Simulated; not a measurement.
**CH8B2OSi: one molecule under many settings**

Aim: run CH8B2OSi under a spread of inputs, and see what each costs and gives.

Method: the settings change from run to run; program: unnamed code, Gaussian basis.

**1. The geometry**

An earlier PBE0-D4 in a triple-zeta def2 set relaxation fixed the geometry.

SMILES `OBCB[SiH3]`, 13 atoms, charge 0, spin multiplicity 1.

Atoms are counted from 1 here; the program's logs count them from 0.

Bond lengths: O1–B2 1.354 Å, O1–H6 0.960 Å, B2–C3 1.574 Å, B2–H7 1.202 Å, C3–B4 1.545 Å, C3–H8 1.091 Å, C3–H9 1.098 Å, B4–Si5 2.017 Å, B4–H10 1.202 Å, Si5–H11 1.493 Å, Si5–H12 1.490 Å, Si5–H13 1.493 Å. Angles: B2–O1–H6 113.3°, O1–B2–C3 118.4°, O1–B2–H7 119.9°, C3–B2–H7 121.7°, B2–C3–B4 105.6°, B2–C3–H8 110.1°, B2–C3–H9 104.4°, B4–C3–H8 114.8°, B4–C3–H9 109.3°, H8–C3–H9 111.9°, C3–B4–Si5 124.4°, C3–B4–H10 118.4°, Si5–B4–H10 117.1°, B4–Si5–H11 110.0°, B4–Si5–H12 114.2°, B4–Si5–H13 109.6°, H11–Si5–H12 108.0°, H11–Si5–H13 106.9° and more.

**2. revPBE0/cc-pVDZ**

Set apart from the defaults: D3(BJ) dispersion.

Contents of in.yaml:

```yaml
crystal:
  periodic: [false, false, false]
  atoms:
    - {symbol: O, position_ang: [-1.839843, 1.494307, 0.518376]}
    - {symbol: B, position_ang: [-0.502795, 1.566331, 0.716570]}
    - {symbol: C, position_ang: [0.264433, 0.257322, 1.135125]}
    - {symbol: B, position_ang: [0.950545, -0.251725, -0.151758]}
    - {symbol: Si, position_ang: [0.310862, -1.825465, -1.238309]}
    - {symbol: H, position_ang: [-2.232151, 2.334372, 0.268777]}
    - {symbol: H, position_ang: [0.071219, 2.610418, 0.555025]}
    - {symbol: H, position_ang: [-0.425986, -0.450597, 1.597211]}
    - {symbol: H, position_ang: [1.029500, 0.603499, 1.842723]}
    - {symbol: H, position_ang: [1.895952, 0.357319, -0.575755]}
    - {symbol: H, position_ang: [-0.039484, -1.382978, -2.620520]}
    - {symbol: H, position_ang: [-0.873703, -2.522607, -0.663670]}
    - {symbol: H, position_ang: [1.412053, -2.824894, -1.368897]}
basis:
  gaussian: {orbitals: cc-pVDZ}
hamiltonian: {xc: {name: revPBE0}, dispersion: d3bj}
output: {forces: true}
```

Started as:

```console
$ dft run in.yaml --threads 4 --pin off --events-out ev --progress --plain --max-ram 10444MiB
```

Output (excerpt; [...] marks lines left out):

```text
Functional definition: revPBE0
  name "revPBE0"
  cite "Zhang & Yang, Phys. Rev. Lett. 80, 890 (1998) doi:10.1103/PhysRevLett.80.890"
  cite "Adamo & Barone, J. Chem. Phys. 110, 6158 (1999) doi:10.1063/1.478522"
  cite "Perdew, Burke & Ernzerhof, Phys. Rev. Lett. 77, 3865 (1996) doi:10.1103/PhysRevLett.77.3865"
[...]
1049 factors; integrals over basis functions are off by at most 1.1e-3 eV
[...]
mean field -12442.08385562 eV, -457.2381481465 hartree, gradient 4.7e-5 eV, S^2 0.000000; 0 other end points of the search recorded, 0 dependent functions left out
[...]
reference -12442.08389523 eV, -457.2381496023 hartree; 23, 23 occupied and 91, 91 virtual orbitals, 1049 factors
Total energy: -12442.62256922 eV, -457.2579455063 hartree
Atom 0 at    -1.839843     1.494307     0.518376 Å, force    -0.286196    -0.295399     0.025025 eV/Å
Atom 1 at    -0.502795     1.566331     0.716570 Å, force     0.076332     0.049901    -0.024554 eV/Å
Atom 2 at     0.264433     0.257322     1.135125 Å, force    -0.042082     0.004175    -0.001274 eV/Å
Atom 3 at     0.950545    -0.251725    -0.151758 Å, force    -0.052637    -0.058905     0.004185 eV/Å
Atom 4 at     0.310862    -1.825465    -1.238309 Å, force     0.012294     0.078409     0.058632 eV/Å
Atom 5 at    -2.232151     2.334372     0.268777 Å, force    -0.015900     0.181275    -0.044383 eV/Å
Atom 6 at     0.071219     2.610418     0.555025 Å, force     0.154127     0.215319    -0.025135 eV/Å
Atom 7 at    -0.425986    -0.450597     1.597211 Å, force    -0.173302    -0.181688     0.102998 eV/Å
Atom 8 at     1.029500     0.603499     1.842723 Å, force     0.181042     0.080128     0.162513 eV/Å
Atom 9 at     1.895952     0.357319    -0.575755 Å, force     0.220443     0.130957    -0.108442 eV/Å
Atom 10 at    -0.039484    -1.382978    -2.620520 Å, force    -0.054110     0.064378    -0.217714 eV/Å
Atom 11 at    -0.873703    -2.522607    -0.663670 Å, force    -0.190784    -0.110199     0.092297 eV/Å
Atom 12 at     1.412053    -2.824894    -1.368897 Å, force     0.170772    -0.158350    -0.024148 eV/Å
Dipole moment:    -0.135398     0.416595     0.167086 e Å
```

It took 1.6 s on 4 threads of Arm Neoverse V1, shared host.

Largest force 0.412 eV/Å, dipole 2.25 D.

**3. B3LYP5/pcseg-2**

Set apart from the defaults: coordinates scaled by 0.96, high accuracy.

Contents of in.yaml:

```yaml
crystal:
  periodic: [false, false, false]
  atoms:
    - {symbol: O, position_ang: [-1.766250, 1.434535, 0.497641]}
    - {symbol: B, position_ang: [-0.482683, 1.503678, 0.687907]}
    - {symbol: C, position_ang: [0.253856, 0.247029, 1.089720]}
    - {symbol: B, position_ang: [0.912523, -0.241656, -0.145687]}
    - {symbol: Si, position_ang: [0.298427, -1.752447, -1.188776]}
    - {symbol: H, position_ang: [-2.142865, 2.240998, 0.258026]}
    - {symbol: H, position_ang: [0.068371, 2.506001, 0.532824]}
    - {symbol: H, position_ang: [-0.408947, -0.432573, 1.533323]}
    - {symbol: H, position_ang: [0.988320, 0.579359, 1.769014]}
    - {symbol: H, position_ang: [1.820114, 0.343026, -0.552724]}
    - {symbol: H, position_ang: [-0.037905, -1.327659, -2.515699]}
    - {symbol: H, position_ang: [-0.838755, -2.421702, -0.637123]}
    - {symbol: H, position_ang: [1.355571, -2.711898, -1.314142]}
basis:
  gaussian: {orbitals: pcseg-2}
hamiltonian: {xc: {name: B3LYP5}}
accuracy: high
output: {forces: true}
```

The command is unchanged.

Output (excerpt; [...] marks lines left out):

```text
Functional definition: B3LYP5
  name "B3LYP5"
  cite "Stephens, Devlin, Chabalowski & Frisch, J. Phys. Chem. 98, 11623 (1994) doi:10.1021/j100096a001"
  cite "Becke, Phys. Rev. A 38, 3098 (1988) doi:10.1103/PhysRevA.38.3098"
  cite "Lee, Yang & Parr, Phys. Rev. B 37, 785 (1988) doi:10.1103/PhysRevB.37.785"
  cite "Vosko, Wilk & Nusair, Can. J. Phys. 58, 1200 (1980) doi:10.1139/p80-159"
[...]
4895 factors; integrals over basis functions are off by at most 2.7e-8 eV
[...]
mean field -12443.53410186 eV, -457.2914437131 hartree, gradient 9.5e-8 eV, S^2 0.000000; 0 other end points of the search recorded, 0 dependent functions left out
[...]
reference -12443.53415223 eV, -457.2914455641 hartree; 23, 23 occupied and 243, 243 virtual orbitals, 4895 factors
Total energy: -12443.53415223 eV, -457.2914455641 hartree
[...]
Atom 3 at     0.912523    -0.241656    -0.145687 Å, force     0.404310    -0.242571    -0.479029 eV/Å
Atom 4 at     0.298427    -1.752447    -1.188776 Å, force    -0.061387    -0.112741    -0.065183 eV/Å
Atom 5 at    -2.142865     2.240998     0.258026 Å, force    -1.157562     1.929302    -0.611780 eV/Å
Atom 6 at     0.068371     2.506001     0.532824 Å, force     0.563404     1.023887    -0.156605 eV/Å
Atom 7 at    -0.408947    -0.432573     1.533323 Å, force    -1.010145    -1.015940     0.713598 eV/Å
Atom 8 at     0.988320     0.579359     1.769014 Å, force     1.080876     0.494189     1.037529 eV/Å
Atom 9 at     1.820114     0.343026    -0.552724 Å, force     0.905948     0.576984    -0.416117 eV/Å
Atom 10 at    -0.037905    -1.327659    -2.515699 Å, force    -0.268121     0.316483    -1.057175 eV/Å
Atom 11 at    -0.838755    -2.421702    -0.637123 Å, force    -0.905256    -0.546465     0.424189 eV/Å
Atom 12 at     1.355571    -2.711898    -1.314142 Å, force     0.829381    -0.765540    -0.106680 eV/Å
Dipole moment:    -0.114282     0.414174     0.174951 e Å
```

Run time: 25 s. Hardware: 4 threads of Arm Neoverse V1, shared host; peak memory 2.1 GiB.

Largest force 2.666 eV/Å, dipole 2.23 D.

**4. HSE06/pcseg-2**

Contents of in.yaml:

```yaml
crystal:
  periodic: [false, false, false]
  atoms:
    - {symbol: O, position_ang: [-1.839843, 1.494307, 0.518376]}
    - {symbol: B, position_ang: [-0.502795, 1.566331, 0.716570]}
    - {symbol: C, position_ang: [0.264433, 0.257322, 1.135125]}
    - {symbol: B, position_ang: [0.950545, -0.251725, -0.151758]}
    - {symbol: Si, position_ang: [0.310862, -1.825465, -1.238309]}
    - {symbol: H, position_ang: [-2.232151, 2.334372, 0.268777]}
    - {symbol: H, position_ang: [0.071219, 2.610418, 0.555025]}
    - {symbol: H, position_ang: [-0.425986, -0.450597, 1.597211]}
    - {symbol: H, position_ang: [1.029500, 0.603499, 1.842723]}
    - {symbol: H, position_ang: [1.895952, 0.357319, -0.575755]}
    - {symbol: H, position_ang: [-0.039484, -1.382978, -2.620520]}
    - {symbol: H, position_ang: [-0.873703, -2.522607, -0.663670]}
    - {symbol: H, position_ang: [1.412053, -2.824894, -1.368897]}
basis:
  gaussian: {orbitals: pcseg-2}
hamiltonian: {xc: {name: HSE06}}
output: {forces: true}
```

Same command.

Output (excerpt; [...] marks lines left out):

```text
Functional definition: HSE06
  name "HSE06"
  cite "Heyd, Scuseria & Ernzerhof, J. Chem. Phys. 118, 8207 (2003) doi:10.1063/1.1564060"
  cite "Krukau, Vydrov, Izmaylov & Scuseria, J. Chem. Phys. 125, 224106 (2006) doi:10.1063/1.2404663"
  cite "Heyd & Scuseria, J. Chem. Phys. 120, 7274 (2004) doi:10.1063/1.1668634"
  cite "Ernzerhof & Perdew, J. Chem. Phys. 109, 3313 (1998) doi:10.1063/1.476928"
  cite "Perdew, Burke & Ernzerhof, Phys. Rev. Lett. 77, 3865 (1996) doi:10.1103/PhysRevLett.77.3865"
  parent pbe
[...]
  # The whole range is PBE's own exchange, as in plane waves. The composition of these papers is wPBEh.
[...]
1381 factors; their error is unknown
109 factors; integrals over basis functions are off by at most 8.3e-7 eV
[...]
Atom 3 at     0.950545    -0.251725    -0.151758 Å, force     0.031051     0.022330     0.007464 eV/Å
Atom 4 at     0.310862    -1.825465    -1.238309 Å, force    -0.005749    -0.035173    -0.022785 eV/Å
Atom 5 at    -2.232151     2.334372     0.268777 Å, force     0.036180    -0.099561     0.029007 eV/Å
Atom 6 at     0.071219     2.610418     0.555025 Å, force    -0.015840    -0.020296     0.004711 eV/Å
Atom 7 at    -0.425986    -0.450597     1.597211 Å, force     0.015639     0.017577    -0.005506 eV/Å
Atom 8 at     1.029500     0.603499     1.842723 Å, force    -0.014468    -0.006569    -0.011429 eV/Å
Atom 9 at     1.895952     0.357319    -0.575755 Å, force    -0.010746    -0.008944     0.002247 eV/Å
Atom 10 at    -0.039484    -1.382978    -2.620520 Å, force     0.001889    -0.004991     0.003310 eV/Å
Atom 11 at    -0.873703    -2.522607    -0.663670 Å, force     0.004434    -0.000402    -0.005498 eV/Å
Atom 12 at     1.412053    -2.824894    -1.368897 Å, force    -0.004284     0.002646    -0.000937 eV/Å
Dipole moment:    -0.095520     0.415462     0.166843 e Å
```

It took 4.8 s on 4 threads of Arm Neoverse V1, shared host; peak memory 0.75 GiB.

Largest force 0.123 eV/Å, dipole 2.20 D.

**5. LC-wPBE/def2-TZVPP**

This run has a grid of angular degree 11, the search for lower states set to full.

Edit in.yaml of step 4 so:

```diff
@@ -17,4 +17,4 @@
 basis:
-  gaussian: {orbitals: pcseg-2}
-hamiltonian: {xc: {name: HSE06}}
-output: {forces: true}
+  gaussian: {orbitals: def2-TZVPP, final_grid: {core_spheres: 5, valence_spheres: 4, degree: 11}}
+hamiltonian: {xc: {name: LC-wPBE}}
+scf: {lower_state_search: full}
```

Same command.

Output (excerpt; [...] marks lines left out):

```text
Functional definition: LC-wPBE
  name "LC-wPBE"
  cite "Vydrov & Scuseria, J. Chem. Phys. 125, 234109 (2006) doi:10.1063/1.2409292"
  cite "Heyd & Scuseria, J. Chem. Phys. 120, 7274 (2004) doi:10.1063/1.1668634"
  cite "Ernzerhof & Perdew, J. Chem. Phys. 109, 3313 (1998) doi:10.1063/1.476928"
  cite "Perdew, Burke & Ernzerhof, Phys. Rev. Lett. 77, 3865 (1996) doi:10.1103/PhysRevLett.77.3865"
  parent pbe
[...]
1429 factors; their error is unknown
518 factors; integrals over basis functions are off by at most 2.8e-5 eV
[...]
mean field -12441.87355108 eV, -457.2304195974 hartree, gradient 4.7e-5 eV, S^2 0.000000; 0 other end points of the search recorded, 0 dependent functions left out
reference -12441.87355108 eV, -457.2304195976 hartree; 23, 23 occupied and 255, 255 virtual orbitals, 1429 factors
Total energy: -12441.87355108 eV, -457.2304195976 hartree
```

Run time: 2.1 s. Hardware: 4 threads of Arm Neoverse V1, shared host; peak memory 0.54 GiB.

**6. B2PLYP/6-31G**

This run has atoms shaken by 0.03 Å.

Contents of in.yaml:

```yaml
crystal:
  periodic: [false, false, false]
  atoms:
    - {symbol: O, position_ang: [-1.849518, 1.476073, 0.530491]}
    - {symbol: B, position_ang: [-0.450747, 1.533278, 0.700052]}
    - {symbol: C, position_ang: [0.219113, 0.213653, 1.143405]}
    - {symbol: B, position_ang: [0.940790, -0.244573, -0.197686]}
    - {symbol: Si, position_ang: [0.302903, -1.838140, -1.201531]}
    - {symbol: H, position_ang: [-2.208238, 2.319074, 0.320036]}
    - {symbol: H, position_ang: [0.008652, 2.641226, 0.583435]}
    - {symbol: H, position_ang: [-0.441597, -0.413943, 1.599111]}
    - {symbol: H, position_ang: [0.980299, 0.613123, 1.822346]}
    - {symbol: H, position_ang: [1.938303, 0.371256, -0.577588]}
    - {symbol: H, position_ang: [-0.045002, -1.332729, -2.664656]}
    - {symbol: H, position_ang: [-0.851391, -2.495917, -0.688455]}
    - {symbol: H, position_ang: [1.422926, -2.861455, -1.406072]}
basis:
  gaussian: {orbitals: 6-31G}
hamiltonian: {xc: {name: B2PLYP}}
output: {forces: true}
```

Launched as before.

Output (excerpt; [...] marks lines left out):

```text
Functional definition: B2PLYP
  name "B2PLYP"
  cite "Grimme, J. Chem. Phys. 124, 034108 (2006) doi:10.1063/1.2148954"
  cite "Becke, Phys. Rev. A 38, 3098 (1988) doi:10.1103/PhysRevA.38.3098"
  cite "Lee, Yang & Parr, Phys. Rev. B 37, 785 (1988) doi:10.1103/PhysRevB.37.785"
[...]
850 factors; integrals over basis functions are off by at most 2.6e-4 eV
[...]
mean field -12427.90315754 eV, -456.7170171042 hartree, gradient 2.8e-6 eV, S^2 0.000000; 0 other end points of the search recorded, 0 dependent functions left out
9 core orbitals not correlated: weight in the atoms' cores, before any rotation towards them, 1.000 or more for the frozen orbitals, at most 0.000 for the correlated occupied ones
reference -12427.90332473 eV, -456.7170232486 hartree; 14, 14 occupied and 42, 42 virtual orbitals, 850 factors
second order -12.82833724 eV of doubles, -0.00000000 eV of singles
[...]
Atom 3 at     0.940790    -0.244573    -0.197686 Å, force     0.593676     0.293096     1.193977 eV/Å
Atom 4 at     0.302903    -1.838140    -1.201531 Å, force     1.182461     0.530567    -2.279624 eV/Å
Atom 5 at    -2.208238     2.319074     0.320036 Å, force    -1.138661     1.550146    -0.473371 eV/Å
Atom 6 at     0.008652     2.641226     0.583435 Å, force     0.447502    -0.420174    -0.097519 eV/Å
Atom 7 at    -0.441597    -0.413943     1.599111 Å, force    -1.913863    -1.987064     1.149194 eV/Å
Atom 8 at     0.980299     0.613123     1.822346 Å, force     0.301621    -0.292653     0.309384 eV/Å
Atom 9 at     1.938303     0.371256    -0.577588 Å, force    -0.744284    -0.297386     0.126272 eV/Å
Atom 10 at    -0.045002    -1.332729    -2.664656 Å, force     0.154452    -0.405999     0.895583 eV/Å
Atom 11 at    -0.851391    -2.495917    -0.688455 Å, force    -1.243196    -0.728770     0.631429 eV/Å
Atom 12 at     1.422926    -2.861455    -1.406072 Å, force    -0.266487     0.217717     0.118374 eV/Å
Dipole moment:    -0.022100     0.441397     0.207271 e Å
```

Wall time 2.4 s (4 threads of Arm Neoverse V1, shared host).

Largest force 4.270 eV/Å, dipole 2.34 D.

**7. wB97X-V/6-31++G****

Set apart from the defaults: atoms shaken by 0.08 Å, the search for lower states set to off.

Contents of in.yaml:

```yaml
crystal:
  periodic: [false, false, false]
  atoms:
    - {symbol: O, position_ang: [-1.799711, 1.387650, 0.574684]}
    - {symbol: B, position_ang: [-0.457613, 1.422040, 0.727102]}
    - {symbol: C, position_ang: [0.188238, 0.282126, 1.177423]}
    - {symbol: B, position_ang: [0.896660, -0.247673, -0.050856]}
    - {symbol: Si, position_ang: [0.193506, -1.863337, -1.215221]}
    - {symbol: H, position_ang: [-2.408004, 2.284360, 0.208226]}
    - {symbol: H, position_ang: [0.083644, 2.597692, 0.619451]}
    - {symbol: H, position_ang: [-0.443173, -0.396513, 1.620852]}
    - {symbol: H, position_ang: [1.178165, 0.734513, 1.767811]}
    - {symbol: H, position_ang: [1.821992, 0.406482, -0.414568]}
    - {symbol: H, position_ang: [-0.065097, -1.359686, -2.626209]}
    - {symbol: H, position_ang: [-0.888623, -2.623610, -0.526188]}
    - {symbol: H, position_ang: [1.389901, -2.803854, -1.411072]}
basis:
  gaussian: {orbitals: "6-31++G**"}
hamiltonian: {xc: {name: wB97X-V}}
scf: {lower_state_search: off}
output: {forces: true}
```

Launched as before.

Output (excerpt; [...] marks lines left out):

```text
Functional definition: wB97X-V
  name "wB97X-V"
  cite "Mardirossian & Head-Gordon, Phys. Chem. Chem. Phys. 16, 9904 (2014) doi:10.1039/C3CP54374A"
  cite "Becke, J. Chem. Phys. 107, 8554 (1997) doi:10.1063/1.475007"
  cite "Vydrov & Van Voorhis, J. Chem. Phys. 133, 244103 (2010) doi:10.1063/1.3521275"
[...]
      + integral(e_c_pw_opposite_spin*poly(b97_u_opposite, cos0, cos1)) + vv10(b, c)
[...]
1309 factors; integrals over basis functions are off by at most 1.4e-3 eV
392 factors; integrals over basis functions are off by at most 2.2e-5 eV
[...]
mean field -12440.71236134 eV, -457.1877466615 hartree, gradient 1.7e-6 eV, S^2 0.000000; 0 other end points of the search recorded, 0 dependent functions left out
[...]
reference -12440.71235591 eV, -457.1877464619 hartree; 23, 23 occupied and 124, 124 virtual orbitals, 1309 factors
Total energy: -12440.71235591 eV, -457.1877464619 hartree
[...]
Atom 5 at    -2.408004     2.284360     0.208226 Å, force     3.426716    -4.063019     1.781179 eV/Å
Atom 6 at     0.083644     2.597692     0.619451 Å, force    -0.377759    -1.557302    -0.247432 eV/Å
Atom 7 at    -0.443173    -0.396513     1.620852 Å, force    -1.400519    -1.711830     1.609281 eV/Å
Atom 8 at     1.178165     0.734513     1.767811 Å, force    -2.729771    -1.404904    -0.785385 eV/Å
Atom 9 at     1.821992     0.406482    -0.414568 Å, force     0.315094    -0.045215    -0.411634 eV/Å
Atom 10 at    -0.065097    -1.359686    -2.626209 Å, force    -0.330804    -0.232869     0.551957 eV/Å
Atom 11 at    -0.888623    -2.623610    -0.526188 Å, force    -0.130363     0.089754    -0.315692 eV/Å
Atom 12 at     1.389901    -2.803854    -1.411072 Å, force    -0.602634     0.272502     0.150930 eV/Å
Dipole moment:    -0.133110     0.276472     0.110373 e Å
Checks for a lower state left out: stability, starts, cluster_reference, orbital_swaps, neighbouring_geometries, increment
```

Run time: 6.5 s. Hardware: 4 threads of Arm Neoverse V1, shared host.

Largest force 8.626 eV/Å, dipole 1.57 D.

**8. revPBE/ANO-RCC-VTZP**

This run has atoms shaken by 0.15 Å.

Contents of in.yaml:

```yaml
crystal:
  periodic: [false, false, false]
  atoms:
    - {symbol: O, position_ang: [-1.607571, 1.409987, 0.319001]}
    - {symbol: B, position_ang: [-0.353865, 1.625059, 0.704353]}
    - {symbol: C, position_ang: [0.231355, 0.361628, 1.244431]}
    - {symbol: B, position_ang: [0.790519, -0.050660, 0.049734]}
    - {symbol: Si, position_ang: [0.257735, -1.736184, -1.152178]}
    - {symbol: H, position_ang: [-2.297016, 2.341768, 0.227686]}
    - {symbol: H, position_ang: [-0.230906, 2.648534, 0.861349]}
    - {symbol: H, position_ang: [-0.429353, -0.624786, 1.673122]}
    - {symbol: H, position_ang: [0.868780, 0.639244, 1.953425]}
    - {symbol: H, position_ang: [2.071178, 0.438402, -0.465098]}
    - {symbol: H, position_ang: [-0.005640, -1.223925, -2.695869]}
    - {symbol: H, position_ang: [-0.802160, -2.547720, -0.633901]}
    - {symbol: H, position_ang: [1.187311, -2.939664, -1.308900]}
basis:
  gaussian: {orbitals: ANO-RCC-VTZP}
hamiltonian: {xc: {name: revPBE}}
output: {forces: true}
```

Same command.

Output (excerpt; [...] marks lines left out):

```text
Functional definition: revPBE
  name "revPBE"
  cite "Zhang & Yang, Phys. Rev. Lett. 80, 890 (1998) doi:10.1103/PhysRevLett.80.890"
  cite "Perdew, Burke & Ernzerhof, Phys. Rev. Lett. 77, 3865 (1996) doi:10.1103/PhysRevLett.77.3865"
[...]
1780 factors; their error is unknown
[...]
mean field -12459.51230924 eV, -457.8786320039 hartree, gradient 1.7e-5 eV, S^2 0.000000; 0 other end points of the search recorded, 0 dependent functions left out
[...]
reference -12459.51241461 eV, -457.8786358760 hartree; 23, 23 occupied and 243, 243 virtual orbitals, 1780 factors
Total energy: -12459.51241461 eV, -457.8786358760 hartree
Relativity: scalar
Atom 0 at    -1.607571     1.409987     0.319001 Å, force    -5.681288     2.951111    -1.663467 eV/Å
Atom 1 at    -0.353865     1.625059     0.704353 Å, force    -2.914700    -2.124557     0.344515 eV/Å
[...]
Atom 3 at     0.790519    -0.050660     0.049734 Å, force     5.811109    -2.674768    -6.229637 eV/Å
Atom 4 at     0.257735    -1.736184    -1.152178 Å, force     0.850903     1.265433    -1.678683 eV/Å
Atom 5 at    -2.297016     2.341768     0.227686 Å, force     3.151450    -3.748433     0.149429 eV/Å
Atom 6 at    -0.230906     2.648534     0.861349 Å, force     2.411036     5.183614     0.743856 eV/Å
Atom 7 at    -0.429353    -0.624786     1.673122 Å, force     0.832077     3.100383    -0.854765 eV/Å
Atom 8 at     0.868780     0.639244     1.953425 Å, force     3.128359     1.347064     3.174031 eV/Å
Atom 9 at     2.071178     0.438402    -0.465098 Å, force    -2.608888    -0.433854     0.895697 eV/Å
Atom 10 at    -0.005640    -1.223925    -2.695869 Å, force     0.107970    -0.590258     1.604843 eV/Å
Atom 11 at    -0.802160    -2.547720    -0.633901 Å, force    -1.510618    -0.323435     0.431346 eV/Å
Atom 12 at     1.187311    -2.939664    -1.308900 Å, force     0.427292     0.704639     0.062801 eV/Å
Dipole moment:    -0.275478     0.539905     0.391602 e Å
```

Run time: 7.5 s. Hardware: 4 threads of Arm Neoverse V1, shared host; peak memory 0.55 GiB.

Largest force 8.929 eV/Å, dipole 3.47 D.

[end of part 1 of 2]
